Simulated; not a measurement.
# C₂H₇ClOSi: one molecule under many settings

Aim: run C₂H₇ClOSi under a spread of inputs, and see what each costs and gives.

The runs use an electronic-structure code, Gaussian basis; the settings change from run to run.

## Step 1: The geometry

The structure was relaxed beforehand with PBE0-D4 in a triple-zeta def2 set.

SMILES `C[Si](C)(O)Cl`, 12 atoms, charge 0, spin multiplicity 1.

Atoms are counted from 1 here; the program's logs count them from 0.

Bond lengths: C1–Si2 1.856 Å, C1–H6 1.092 Å, C1–H7 1.093 Å, C1–H8 1.093 Å, Si2–C3 1.848 Å, Si2–O4 1.641 Å, Si2–Cl5 2.076 Å, C3–H9 1.092 Å, C3–H10 1.092 Å, C3–H11 1.093 Å, O4–H12 0.958 Å. Angles: Si2–C1–H6 110.8°, Si2–C1–H7 111.1°, Si2–C1–H8 110.3°, H6–C1–H7 107.8°, H6–C1–H8 108.4°, H7–C1–H8 108.3°, C1–Si2–C3 113.8°, C1–Si2–O4 112.2°, C1–Si2–Cl5 106.6°, C3–Si2–O4 106.6°, C3–Si2–Cl5 109.0°, O4–Si2–Cl5 108.6°, Si2–C3–H9 110.9°, Si2–C3–H10 110.4°, Si2–C3–H11 110.2°, H9–C3–H10 108.4°, H9–C3–H11 108.5°, H10–C3–H11 108.3° and more.

## Step 2: RPBE/STO-3G

Set apart from the defaults: D3(BJ) dispersion.

in.yaml

```yaml
crystal:
  periodic: [false, false, false]
  atoms:
    - {symbol: C, position_ang: [-1.540879, 0.439349, 0.063959]}
    - {symbol: Si, position_ang: [0.256019, 0.199798, -0.333940]}
    - {symbol: C, position_ang: [1.195782, -0.708020, 0.973503]}
    - {symbol: O, position_ang: [0.475290, -0.632382, -1.731583]}
    - {symbol: Cl, position_ang: [1.070309, 2.095849, -0.558495]}
    - {symbol: H, position_ang: [-1.659964, 0.999142, 0.994479]}
    - {symbol: H, position_ang: [-2.048376, 0.995126, -0.727967]}
    - {symbol: H, position_ang: [-2.036928, -0.528433, 0.176555]}
    - {symbol: H, position_ang: [1.117979, -0.195700, 1.934661]}
    - {symbol: H, position_ang: [2.251313, -0.778894, 0.704384]}
    - {symbol: H, position_ang: [0.801407, -1.721054, 1.088375]}
    - {symbol: H, position_ang: [0.195250, -0.220180, -2.549829]}
basis:
  gaussian: {orbitals: STO-3G}
hamiltonian: {xc: {name: RPBE}, dispersion: d3bj}
```

Launch:

```
$ dft run in.yaml --threads 4 --pin off --events-out ev --progress --plain --max-ram 10444MiB
```

What it wrote:

```text
Functional definition: RPBE
  name "RPBE"
  cite "Hammer, Hansen & Nørskov, Phys. Rev. B 59, 7413 (1999) doi:10.1103/PhysRevB.59.7413"
  cite "Perdew, Burke & Ernzerhof, Phys. Rev. Lett. 77, 3865 (1996) doi:10.1103/PhysRevLett.77.3865"
  parameter kappa = 0.804
  parameter beta = 0.06672455060314922
  exchange = rpbe_x(kappa = kappa, mu = beta*pi^2/3)
  correlation = pbe_c(beta = beta)
505 factors; integrals over basis functions are off by at most 3.4e-5 eV
mean field evaluation 1: about -24351.9302 eV, gradient 2.8e1 eV
mean field evaluation 2: about -24349.8947 eV, gradient 4.0e1 eV
mean field evaluation 4: about -24354.7106 eV, gradient 1.7e0 eV
mean field evaluation 8: about -24354.6257 eV, gradient 8.6e-2 eV
mean field -24354.62576875 eV, -895.0159888432 hartree, gradient 1.1e-5 eV, S^2 0.000000; 0 other end points of the search recorded, 0 dependent functions left out
reference -24354.62579561 eV, -895.0159898303 hartree; 29, 29 occupied and 11, 11 virtual orbitals, 505 factors
Total energy: -24356.18096484 eV, -895.0731412454 hartree
```

Run time: 0.4 s. Hardware: 4 threads of Arm Neoverse V2, shared host.

## Step 3: B3LYP/aug-pcseg-2

Options: unrestricted orbitals, D3(BJ) with three-body dispersion.

in.yaml, as its differences from that of step 2:

```diff
@@ -16,3 +16,4 @@
 basis:
-  gaussian: {orbitals: STO-3G}
-hamiltonian: {xc: {name: RPBE}, dispersion: d3bj}
+  gaussian: {orbitals: aug-pcseg-2}
+magnetization: {spin_polarized: true, initial_magnetization: 0}
+hamiltonian: {xc: {name: B3LYP}, dispersion: d3bjatm}
```

The command is unchanged.

What it wrote:

```text
Functional definition: B3LYP
  name "B3LYP"
  cite "Stephens, Devlin, Chabalowski & Frisch, J. Phys. Chem. 98, 11623 (1994) doi:10.1021/j100096a001"
  cite "Becke, Phys. Rev. A 38, 3098 (1988) doi:10.1103/PhysRevA.38.3098"
  cite "Lee, Yang & Parr, Phys. Rev. B 37, 785 (1988) doi:10.1103/PhysRevB.37.785"
  cite "Vosko, Wilk & Nusair, Can. J. Phys. 58, 1200 (1980) doi:10.1139/p80-159"
  parameter a0 = 0.2
  parameter ax = 0.72
  parameter ac = 0.81
  exchange = (1 - a0 - ax)*slater_x + ax*b88_x + a0*exact_x
  correlation = (1 - ac)*vwn_rpa_c + ac*lyp_c
1709 factors; their error is unknown
mean field evaluation 1: about -24626.1232 eV, gradient 6.6e1 eV
mean field evaluation 2: about -24608.5938 eV, gradient 8.9e1 eV
mean field evaluation 4: about -24643.3174 eV, gradient 5.0e0 eV
mean field evaluation 8: about -24643.4183 eV, gradient 7.9e-2 eV
mean field evaluation 16: about -24643.4892 eV, gradient 3.8e-5 eV
mean field -24643.48917884 eV, -905.6315233655 hartree, gradient 3.8e-5 eV, S^2 0.000000; 0 other end points of the search recorded, 0 dependent functions left out
reference -24643.48951945 eV, -905.6315358825 hartree; 29, 29 occupied and 370, 370 virtual orbitals, 1709 factors
Total energy: -24643.99136888 eV, -905.6499785089 hartree
```

Run time: 15 s. Hardware: 4 threads of Arm Neoverse V2, shared host; peak memory 2.1 GiB.

⟨S²⟩ 0.000.

## Step 4: HSE06/def2-TZVPP

Set apart from the defaults: atoms shaken by 0.03 Å, density fitting with cc-pVTZ-jkfit, D3(BJ) with three-body dispersion, relativity set to none, high accuracy.

in.yaml

```yaml
crystal:
  periodic: [false, false, false]
  atoms:
    - {symbol: C, position_ang: [-1.515107, 0.459193, 0.050364]}
    - {symbol: Si, position_ang: [0.260119, 0.195086, -0.333473]}
    - {symbol: C, position_ang: [1.212660, -0.708377, 0.972907]}
    - {symbol: O, position_ang: [0.464024, -0.672820, -1.749079]}
    - {symbol: Cl, position_ang: [1.091159, 2.105260, -0.534688]}
    - {symbol: H, position_ang: [-1.662379, 1.000802, 1.051634]}
    - {symbol: H, position_ang: [-2.031277, 0.919791, -0.734768]}
    - {symbol: H, position_ang: [-2.077132, -0.582761, 0.204696]}
    - {symbol: H, position_ang: [1.136658, -0.171482, 1.889183]}
    - {symbol: H, position_ang: [2.336644, -0.736673, 0.674693]}
    - {symbol: H, position_ang: [0.797486, -1.738876, 1.081974]}
    - {symbol: H, position_ang: [0.181022, -0.248647, -2.542900]}
basis:
  gaussian: {orbitals: def2-TZVPP, fitting: {mean_field: cc-pVTZ-jkfit}}
hamiltonian: {xc: {name: HSE06}, dispersion: d3bjatm, pseudopotentials: {relativity: none}}
accuracy: high
output: {forces: true}
```

Launched as before.

What it wrote:

```text
Functional definition: HSE06
  name "HSE06"
  cite "Heyd, Scuseria & Ernzerhof, J. Chem. Phys. 118, 8207 (2003) doi:10.1063/1.1564060"
  cite "Krukau, Vydrov, Izmaylov & Scuseria, J. Chem. Phys. 125, 224106 (2006) doi:10.1063/1.2404663"
  cite "Heyd & Scuseria, J. Chem. Phys. 120, 7274 (2004) doi:10.1063/1.1668634"
  cite "Ernzerhof & Perdew, J. Chem. Phys. 109, 3313 (1998) doi:10.1063/1.476928"
  cite "Perdew, Burke & Ernzerhof, Phys. Rev. Lett. 77, 3865 (1996) doi:10.1103/PhysRevLett.77.3865"
  parent pbe
  parameter a = 0.25
  parameter omega = 0.11/bohr
  # The whole range is PBE's own exchange, as in plane waves. The composition of these papers is wPBEh.
  exchange = pbe_x - a*pbe_x_sr(omega) + a*exact_x_sr(omega)
  correlation = pbe_c
689 factors; integrals over basis functions are off by at most 1.4e0 eV
689 factors; integrals over basis functions are off by at most 3.1e-10 eV
mean field evaluation 1: about -24615.0828 eV, gradient 8.2e1 eV
mean field evaluation 2: about -24602.6705 eV, gradient 1.1e2 eV
mean field evaluation 4: about -24628.4859 eV, gradient 5.3e0 eV
mean field evaluation 8: about -24628.5424 eV, gradient 9.6e-2 eV
mean field evaluation 16: about -24628.5424 eV, gradient 5.3e-6 eV
mean field -24628.54237259 eV, -905.0822383671 hartree, gradient 4.9e-8 eV, S^2 0.000000; 0 other end points of the search recorded, 0 dependent functions left out
the calculation of the forces begins
reference -24628.54237666 eV, -905.0822385165 hartree; 29, 29 occupied and 246, 246 virtual orbitals, 689 factors
Total energy: -24628.74020842 eV, -905.0895086996 hartree
Atom 0 at    -1.515107     0.459193     0.050364 Å, force    -1.039461    -2.458589     3.012629 eV/Å
Atom 1 at     0.260119     0.195086    -0.333473 Å, force     0.609437    -0.393487    -0.660160 eV/Å
Atom 2 at     1.212660    -0.708377     0.972907 Å, force     1.424043    -0.822579    -1.397383 eV/Å
Atom 3 at     0.464024    -0.672820    -1.749079 Å, force     0.131626     0.248095     1.349171 eV/Å
Atom 4 at     1.091159     2.105260    -0.534688 Å, force    -0.095810    -0.263638    -0.065276 eV/Å
Atom 5 at    -1.662379     1.000802     1.051634 Å, force     0.196710    -0.506299    -1.572101 eV/Å
Atom 6 at    -2.031277     0.919791    -0.734768 Å, force    -0.821671     1.056481    -1.076182 eV/Å
Atom 7 at    -2.077132    -0.582761     0.204696 Å, force     1.331002     1.980869    -0.332823 eV/Å
Atom 8 at     1.136658    -0.171482     1.889183 Å, force    -0.062340     0.316510     0.917214 eV/Å
Atom 9 at     2.336644    -0.736673     0.674693 Å, force    -1.943218    -0.146934     0.498444 eV/Å
Atom 10 at     0.797486    -1.738876     1.081974 Å, force     0.492861     0.680283     0.009234 eV/Å
Atom 11 at     0.181022    -0.248647    -2.542900 Å, force    -0.223180     0.309289    -0.682767 eV/Å
Dipole moment:    -0.320816    -0.147538     0.049643 e Å
```

Wall time 6 s (4 threads of Arm Neoverse V2, shared host); peak memory 0.89 GiB.

Largest force 4.025 eV/Å, dipole 1.71 D.

## Step 5: r2SCAN50/def2-TZVPD

Set apart from the defaults: D3(BJ) with three-body dispersion.

in.yaml

```yaml
crystal:
  periodic: [false, false, false]
  atoms:
    - {symbol: C, position_ang: [-1.540879, 0.439349, 0.063959]}
    - {symbol: Si, position_ang: [0.256019, 0.199798, -0.333940]}
    - {symbol: C, position_ang: [1.195782, -0.708020, 0.973503]}
    - {symbol: O, position_ang: [0.475290, -0.632382, -1.731583]}
    - {symbol: Cl, position_ang: [1.070309, 2.095849, -0.558495]}
    - {symbol: H, position_ang: [-1.659964, 0.999142, 0.994479]}
    - {symbol: H, position_ang: [-2.048376, 0.995126, -0.727967]}
    - {symbol: H, position_ang: [-2.036928, -0.528433, 0.176555]}
    - {symbol: H, position_ang: [1.117979, -0.195700, 1.934661]}
    - {symbol: H, position_ang: [2.251313, -0.778894, 0.704384]}
    - {symbol: H, position_ang: [0.801407, -1.721054, 1.088375]}
    - {symbol: H, position_ang: [0.195250, -0.220180, -2.549829]}
basis:
  gaussian: {orbitals: def2-TZVPD}
hamiltonian: {xc: {name: r2SCAN50}, dispersion: d3bjatm}
```

The command is unchanged.

What it wrote:

```text
Functional definition: r2SCAN50
  name "r2SCAN50"
  cite "Bursch, Neugebauer, Ehlert & Grimme, J. Chem. Phys. 156, 134105 (2022) doi:10.1063/5.0086040"
  cite "Furness, Kaplan, Ning, Perdew & Sun, J. Phys. Chem. Lett. 11, 8208 (2020) doi:10.1021/acs.jpclett.0c02405"
  cite "Furness, Kaplan, Ning, Perdew & Sun, J. Phys. Chem. Lett. 11, 9248 (2020) doi:10.1021/acs.jpclett.0c03077"
  parent r2scan
  parameter a = 0.5
  parameter k0 = 0.174
  parameter k1 = 0.065
  parameter a1 = 4.9479
  exchange = (1 - a)*r2scan_x(k0 = k0, k1 = k1, a1 = a1) + a*exact_x
  correlation = r2scan_c
1663 factors; their error is unknown
mean field evaluation 1: about -24629.0895 eV, gradient 6.3e1 eV
mean field evaluation 2: about -24630.6076 eV, gradient 5.7e1 eV
mean field evaluation 4: about -24636.7439 eV, gradient 1.6e0 eV
mean field evaluation 8: about -24636.7484 eV, gradient 9.1e-2 eV
mean field evaluation 16: about -24636.8338 eV, gradient 6.0e-5 eV
mean field -24636.83377121 eV, -905.3869416463 hartree, gradient 5.9e-5 eV, S^2 0.000000; 0 other end points of the search recorded, 0 dependent functions left out
reference -24636.83378483 eV, -905.3869421469 hartree; 29, 29 occupied and 237, 237 virtual orbitals, 1663 factors
Total energy: -24636.93888835 eV, -905.3908046300 hartree
```

Run time: 5.5 s. Hardware: 4 threads of Arm Neoverse V2, shared host; peak memory 0.67 GiB.

## Step 6: wB97/def2-TZVPP

Set apart from the defaults: atoms shaken by 0.08 Å, a grid of angular degree 11.

in.yaml

```yaml
crystal:
  periodic: [false, false, false]
  atoms:
    - {symbol: C, position_ang: [-1.770808, 0.440421, 0.022519]}
    - {symbol: Si, position_ang: [0.251231, 0.211470, -0.384465]}
    - {symbol: C, position_ang: [1.129543, -0.667250, 0.851508]}
    - {symbol: O, position_ang: [0.508130, -0.522637, -1.707036]}
    - {symbol: Cl, position_ang: [1.146393, 2.087186, -0.576484]}
    - {symbol: H, position_ang: [-1.719333, 0.938353, 1.010811]}
    - {symbol: H, position_ang: [-2.180883, 0.976102, -0.551044]}
    - {symbol: H, position_ang: [-2.059838, -0.356812, 0.128956]}
    - {symbol: H, position_ang: [1.001206, -0.154009, 1.941216]}
    - {symbol: H, position_ang: [2.287947, -0.733054, 0.776684]}
    - {symbol: H, position_ang: [0.680183, -1.592015, 1.119019]}
    - {symbol: H, position_ang: [0.215403, -0.101315, -2.549918]}
basis:
  gaussian: {orbitals: def2-TZVPP, final_grid: {core_spheres: 5, valence_spheres: 4, degree: 11}}
hamiltonian: {xc: {name: wB97}}
output: {forces: true}
```

Launched as before.

What it wrote:

```text
Functional definition: wB97
  name "wB97"
  cite "Chai & Head-Gordon, J. Chem. Phys. 128, 084106 (2008) doi:10.1063/1.2834918"
  cite "Becke, J. Chem. Phys. 107, 8554 (1997) doi:10.1063/1.475007"
  parameter omega = 0.4/bohr
  parameter cx1 = 1.13116
  parameter cx2 = -2.74915
  parameter cx3 = 12.0900
  parameter cx4 = -5.71642
  parameter css1 = -2.55352
  parameter css2 = 11.8926
  parameter css3 = -26.9452
  parameter css4 = 17.0927
  parameter cos1 = 3.99051
  parameter cos2 = -17.0066
  parameter cos3 = 1.07292
  parameter cos4 = 8.88211
  # The coefficients of nought are those of the uniform gas.
  exchange = spin_sum(e_x_unif_sr(omega)*poly(b97_u_x, 1, cx1, cx2, cx3, cx4)) + exact_x_lr(omega)
  correlation = spin_sum(e_c_pw_same_spin*poly(b97_u_same, 1, css1, css2, css3, css4))
      + integral(e_c_pw_opposite_spin*poly(b97_u_opposite, 1, cos1, cos2, cos3, cos4))
1506 factors; their error is unknown
456 factors; integrals over basis functions are off by at most 2.1e-5 eV
mean field evaluation 1: about -24629.3622 eV, gradient 6.5e1 eV
mean field evaluation 2: about -24632.2134 eV, gradient 5.5e1 eV
mean field evaluation 4: about -24637.1281 eV, gradient 2.0e0 eV
mean field evaluation 8: about -24637.1173 eV, gradient 2.6e-1 eV
mean field evaluation 16: about -24637.0800 eV, gradient 7.6e-4 eV
mean field -24637.08000909 eV, -905.3959907215 hartree, gradient 3.4e-5 eV, S^2 0.000000; 0 other end points of the search recorded, 0 dependent functions left out
the calculation of the forces begins
reference -24637.08000187 eV, -905.3959904562 hartree; 29, 29 occupied and 246, 246 virtual orbitals, 1506 factors
Total energy: -24637.08000187 eV, -905.3959904562 hartree
Atom 0 at    -1.770808     0.440421     0.022519 Å, force    14.802284     7.574712     6.890728 eV/Å
Atom 1 at     0.251231     0.211470    -0.384465 Å, force    -3.538970     3.743149     2.586715 eV/Å
Atom 2 at     1.129543    -0.667250     0.851508 Å, force     2.806382     0.996289     5.152755 eV/Å
Atom 3 at     0.508130    -0.522637    -1.707036 Å, force     0.025215    -1.498853    -5.548778 eV/Å
Atom 4 at     1.146393     2.087186    -0.576484 Å, force    -0.271698     0.050621     0.105507 eV/Å
Atom 5 at    -1.719333     0.938353     1.010811 Å, force    -0.242320    -0.176129    -0.412144 eV/Å
Atom 6 at    -2.180883     0.976102    -0.551044 Å, force    -6.023062     7.550850    -8.490887 eV/Å
Atom 7 at    -2.059838    -0.356812     0.128956 Å, force    -5.984898   -15.237949     1.808165 eV/Å
Atom 8 at     1.001206    -0.154009     1.941216 Å, force     0.239137    -0.652254    -2.632867 eV/Å
Atom 9 at     2.287947    -0.733054     0.776684 Å, force    -2.187720    -0.132225    -0.298734 eV/Å
Atom 10 at     0.680183    -1.592015     1.119019 Å, force    -0.140649    -1.404840    -0.305257 eV/Å
Atom 11 at     0.215403    -0.101315    -2.549918 Å, force     0.516300    -0.813371     1.144798 eV/Å
Dipole moment:    -0.233655    -0.268622    -0.017513 e Å
```

It took 2.4 s on 4 threads of Arm Neoverse V2, shared host; peak memory 0.57 GiB.

Largest force 17.999 eV/Å, dipole 1.71 D.

## Step 7: BLYP/def2-TZVPD

Set apart from the defaults: multiplicity 3, restricted open-shell orbitals.

in.yaml

```yaml
crystal:
  periodic: [false, false, false]
  atoms:
    - {symbol: C, position_ang: [-1.540879, 0.439349, 0.063959]}
    - {symbol: Si, position_ang: [0.256019, 0.199798, -0.333940]}
    - {symbol: C, position_ang: [1.195782, -0.708020, 0.973503]}
    - {symbol: O, position_ang: [0.475290, -0.632382, -1.731583]}
    - {symbol: Cl, position_ang: [1.070309, 2.095849, -0.558495]}
    - {symbol: H, position_ang: [-1.659964, 0.999142, 0.994479]}
    - {symbol: H, position_ang: [-2.048376, 0.995126, -0.727967]}
    - {symbol: H, position_ang: [-2.036928, -0.528433, 0.176555]}
    - {symbol: H, position_ang: [1.117979, -0.195700, 1.934661]}
    - {symbol: H, position_ang: [2.251313, -0.778894, 0.704384]}
    - {symbol: H, position_ang: [0.801407, -1.721054, 1.088375]}
    - {symbol: H, position_ang: [0.195250, -0.220180, -2.549829]}
basis:
  gaussian: {orbitals: def2-TZVPD}
magnetization: {spin_polarized: false, initial_magnetization: 2}
hamiltonian: {xc: {name: BLYP}}
output: {forces: true}
```

Launched as before.

What it wrote:

```text
Functional definition: BLYP
  name "BLYP"
  cite "Becke, Phys. Rev. A 38, 3098 (1988) doi:10.1103/PhysRevA.38.3098"
  cite "Lee, Yang & Parr, Phys. Rev. B 37, 785 (1988) doi:10.1103/PhysRevB.37.785"
  parameter beta = 0.0042
  parameter a = 0.04918
  parameter b = 0.132
  parameter c = 0.2533
  parameter d = 0.349
  exchange = b88_x(beta = beta)
  correlation = lyp_c(a = a, b = b, c = c, d = d)
1444 factors; their error is unknown
mean field evaluation 1: about -24602.3723 eV, gradient 1.1e2 eV
mean field evaluation 2: about -24342.5999 eV, gradient 2.8e2 eV
mean field evaluation 4: about -24614.0693 eV, gradient 8.2e1 eV
mean field evaluation 8: about -24633.3412 eV, gradient 2.7e0 eV
mean field evaluation 16: about -24633.3615 eV, gradient 2.2e-1 eV
mean field evaluation 32: about -24633.3214 eV, gradient 4.8e-5 eV
mean field evaluation 64: about -24630.9326 eV, gradient 9.8e0 eV
mean field evaluation 96: about -24632.3347 eV, gradient 2.7e0 eV
mean field evaluation 128: about -24590.7989 eV, gradient 8.5e1 eV
mean field -24633.32135669 eV, -905.2578627933 hartree, gradient 2.2e-5 eV, S^2 2.000000; 9 other end points of the search recorded, 0 dependent functions left out
the calculation of the forces begins
reference -24633.32172979 eV, -905.2578765047 hartree; 30, 28 occupied and 236, 238 virtual orbitals, 1444 factors
Total energy: -24633.32172979 eV, -905.2578765047 hartree
Atom 0 at    -1.540879     0.439349     0.063959 Å, force    -1.896363     0.073874     0.378218 eV/Å
Atom 1 at     0.256019     0.199798    -0.333940 Å, force     0.853321     0.122422    -0.946388 eV/Å
Atom 2 at     1.195782    -0.708020     0.973503 Å, force     0.571676    -0.386044     1.091679 eV/Å
Atom 3 at     0.475290    -0.632382    -1.731583 Å, force     0.313270    -1.699787     1.479681 eV/Å
Atom 4 at     1.070309     2.095849    -0.558495 Å, force     0.157458     0.596876     0.310025 eV/Å
Atom 5 at    -1.659964     0.999142     0.994479 Å, force     0.376890     0.298324     0.574496 eV/Å
Atom 6 at    -2.048376     0.995126    -0.727967 Å, force     0.254881     0.051239    -0.387686 eV/Å
Atom 7 at    -2.036928    -0.528433     0.176555 Å, force     0.193203    -0.390857    -0.082276 eV/Å
Atom 8 at     1.117979    -0.195700     1.934661 Å, force    -0.099507     0.308325     0.350065 eV/Å
Atom 9 at     2.251313    -0.778894     0.704384 Å, force     0.150265     0.123061    -0.266775 eV/Å
Atom 10 at     0.801407    -1.721054     1.088375 Å, force    -0.331507    -0.157637    -0.237735 eV/Å
Atom 11 at     0.195250    -0.220180    -2.549829 Å, force    -0.543586     1.060203    -2.263304 eV/Å
Dipole moment:    -0.022001    -0.020210     0.663577 e Å
```

Run time: 22 s. Hardware: 4 threads of Arm Neoverse V2, shared host; peak memory 0.7 GiB.

Largest force 2.558 eV/Å, dipole 3.19 D.

## Step 8: SPW92/cc-pVTZ-DK

This run has the search for lower states set to light.

in.yaml, as its differences from that of step 7:

```diff
@@ -16,5 +16,5 @@
 basis:
-  gaussian: {orbitals: def2-TZVPD}
-magnetization: {spin_polarized: false, initial_magnetization: 2}
-hamiltonian: {xc: {name: BLYP}}
+  gaussian: {orbitals: cc-pVTZ-DK}
+hamiltonian: {xc: {name: SPW92}}
+scf: {lower_state_search: light}
 output: {forces: true}
```

Same command.

What it wrote:

```text
Functional definition: SPW92
  name "SPW92"
  cite "Dirac, Proc. Camb. Phil. Soc. 26, 376 (1930) doi:10.1017/S0305004100016108"
  cite "Slater, Phys. Rev. 81, 385 (1951) doi:10.1103/PhysRev.81.385"
  cite "Perdew & Wang, Phys. Rev. B 45, 13244 (1992) doi:10.1103/PhysRevB.45.13244"
  exchange = slater_x
  correlation = pw_c
1464 factors; their error is unknown
mean field evaluation 1: about -24570.1438 eV, gradient 1.0e2 eV
mean field evaluation 2: about -24527.8367 eV, gradient 1.6e2 eV
mean field evaluation 4: about -24590.4951 eV, gradient 1.4e1 eV
mean field evaluation 8: about -24590.8796 eV, gradient 3.3e-1 eV
mean field evaluation 16: about -24590.8273 eV, gradient 3.7e-3 eV
mean field -24590.82727041 eV, -903.6962339260 hartree, gradient 4.6e-5 eV, S^2 0.000000; 0 other end points of the search recorded, 0 dependent functions left out
the calculation of the forces begins
reference -24590.82730935 eV, -903.6962353572 hartree; 29, 29 occupied and 227, 227 virtual orbitals, 1464 factors
Total energy: -24590.82730935 eV, -903.6962353572 hartree
Relativity: scalar
Atom 0 at    -1.540879     0.439349     0.063959 Å, force     0.352319    -0.039893    -0.076525 eV/Å
Atom 1 at     0.256019     0.199798    -0.333940 Å, force    -0.129482    -0.038337     0.246388 eV/Å
Atom 2 at     1.195782    -0.708020     0.973503 Å, force    -0.186131     0.174214    -0.282875 eV/Å
Atom 3 at     0.475290    -0.632382    -1.731583 Å, force     0.233083    -0.345873     0.423232 eV/Å
Atom 4 at     1.070309     2.095849    -0.558495 Å, force     0.018911     0.047411    -0.000667 eV/Å
Atom 5 at    -1.659964     0.999142     0.994479 Å, force    -0.017076     0.143984     0.231246 eV/Å
Atom 6 at    -2.048376     0.995126    -0.727967 Å, force    -0.108976     0.144025    -0.200594 eV/Å
Atom 7 at    -2.036928    -0.528433     0.176555 Å, force    -0.106335    -0.242719     0.025635 eV/Å
Atom 8 at     1.117979    -0.195700     1.934661 Å, force    -0.028062     0.139630     0.226378 eV/Å
Atom 9 at     2.251313    -0.778894     0.704384 Å, force     0.262022    -0.004823    -0.081950 eV/Å
Atom 10 at     0.801407    -1.721054     1.088375 Å, force    -0.106295    -0.243904     0.017687 eV/Å
Atom 11 at     0.195250    -0.220180    -2.549829 Å, force    -0.183977     0.266286    -0.527953 eV/Å
Dipole moment:    -0.294861    -0.183046     0.022653 e Å
```

It took 1.7 s on 4 threads of Arm Neoverse V2, shared host; peak memory 0.36 GiB.

Largest force 0.619 eV/Å, dipole 1.67 D.

[end of part 1 of 2]
